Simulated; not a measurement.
# LuSi2 (P6/mmm): test of the smearing width, by script

How much does the smearing width move the energy of LuSi2 (P6/mmm)? Wanted for LuSi2 (P6/mmm): a test of the smearing width.

Program: an electronic-structure code, driven from Python. Level of theory: DFT r2SCAN+D3(BJ), plane waves, PAW. These are calculated values, not measurements.

## Step 1: The structure

The structure is hexagonal, space group P6/mmm (No. 191). Conventional cell: a = 3.750 Å, b = 3.750 Å, c = 4.050 Å, α = 90.00°, β = 90.00°, γ = 120.00°. Around Lu (site symmetry 6/mmm) lie 12 Si at 2.96 Å. Around Si (site symmetry -6m2) lie 3 Si at 2.17 Å and 6 Lu at 2.96 Å.

No structure file is read: the coordinates are typed or built in the script.

## Step 2: Script

Contents of run_smear.py:

```python
"""Smearing width test for LuSi2."""

import warnings

import dft
import matplotlib.pyplot as plt


def main() -> None:
    warnings.simplefilter("ignore", dft.DeckWarning)

    lattice = dft.Lattice.of(
        (3.75, 0.0, 0.0),
        (-1.875, 3.247595, 0.0),
        (0.0, 0.0, 4.05),
    )
    sites = [
        ("Lu", (0.0, 0.0, 0.0)),
        ("Si", (1 / 3, 2 / 3, 0.5)),
        ("Si", (2 / 3, 1 / 3, 0.5)),
    ]
    structure = dft.Crystal(lattice=lattice)
    for symbol, position in sites:
        structure = structure.atom(symbol, position)

    setup = (
        structure.calculation()
        .functional("r2scan", dispersion="d3bj")
        .kpoints(7, 7, 5)
        .forces()
        .stress()
    )

    rows = []
    for value in [0.5, 0.3, 0.2, 0.1]:
        summary = setup.occupations("methfessel_paxton", width=value).run().report
        rows.append((value, summary["free_energy_ev"] / len(summary["lattice"]["sites"]), summary["n_iterations"], sum(summary["stress_gpa"][i][i] for i in range(3)) / 3, max(abs(f) for row in summary["forces_ev_ang"] for f in row), summary["n_kpoints"]))

    print("  width (eV)   F/atom (eV)    iterations       P (GPa)  max component (eV/A)      k-points")
    for row in rows:
        print(f"{str(row[0]):>12s}  {row[1]:12.5f}  {row[2]:12d}  {row[3]:12.3f}  {row[4]:20.4f}  {row[5]:12d}")

    # differences from the last row
    for row in rows[:-1]:
        shift = 1000 * (row[1] - rows[-1][1])
        print(f"{row[0]}: {shift:+.2f} meV/atom" + ("  (within 2 meV)" if abs(shift) < 2 else ""))
    plt.figure(figsize=(4.5, 3))
    plt.plot([str(row[0]) for row in rows], [1000 * (row[1] - rows[-1][1]) for row in rows], "o-")
    plt.xlabel("width (eV)")
    plt.ylabel("F - F(last) (meV/atom)")
    plt.tight_layout()
    plt.savefig("smear.png", dpi=100)


if __name__ == "__main__":
    main()
```

## Step 3: The run

Run with:

```sh
python run_smear.py
```

What it wrote:

```text
  width (eV)   F/atom (eV)    iterations       P (GPa)  max component (eV/A)      k-points
         0.5   -5341.09031            10        13.269                0.0000            24
         0.3   -5341.08978             8        13.259                0.0000            24
         0.2   -5341.08920             8        13.204                0.0000            24
         0.1   -5341.08873             8        13.137                0.0000            24
0.5: -1.59 meV/atom  (within 2 meV)
0.3: -1.05 meV/atom  (within 2 meV)
0.2: -0.47 meV/atom  (within 2 meV)
```

Wall time 15 s (1 thread of AMD EPYC 7R43 (Zen 3), shared host); peak memory 0.59 GiB.

Lines on the test bed's own set-up are left out of the output.

## Step 4: The runs side by side

One row for each of the 4 runs:

```csv
run,width (eV),energy from run 4 (meV/atom),the same at zero width (meV/atom),pressure (GPa),SCF cycles,CPU time (s)
1,0.5,-1.59,-1.37,13.27,10,5
2,0.3,-1.05,-0.81,13.26,8,2.7
3,0.2,-0.47,-0.24,13.20,8,2.7
4,0.1,0.00,0.00,13.14,8,2.7
```

Energies are free energies F = E - TS of the smeared occupations. 

## Step 5: Outcome

| quantity | value |
| --- | --- |
| runs compared | 4 |
| last run but one, from the last | -0.47 meV/atom |
| within 5 meV/atom of the last run from | 0.5 |

**Reading.** Going from 0.1 to 0.5 eV changes F by -1.6 meV an atom. This scheme is built to cancel the term in the square of the width, so the shifts stay small and are partly the mesh's error. The pressure moves from 13.14 to 13.27 GPa. Reading the output:
- The dispersion term runs with damping parameters of another functional.
- The mesh is modest for a metal, so energies can be off by several to tens of meV an atom and pressures by half a GPa or more; differences at equal mesh fare better.
- Forces vanish by symmetry here and test nothing.
- The narrowest width needs the finest mesh, so the last row is no converged reference.
- Pressure is positive in compression.
- At these settings the cell as given stands under about 13 GPa, so it isn't at this functional's equilibrium volume.
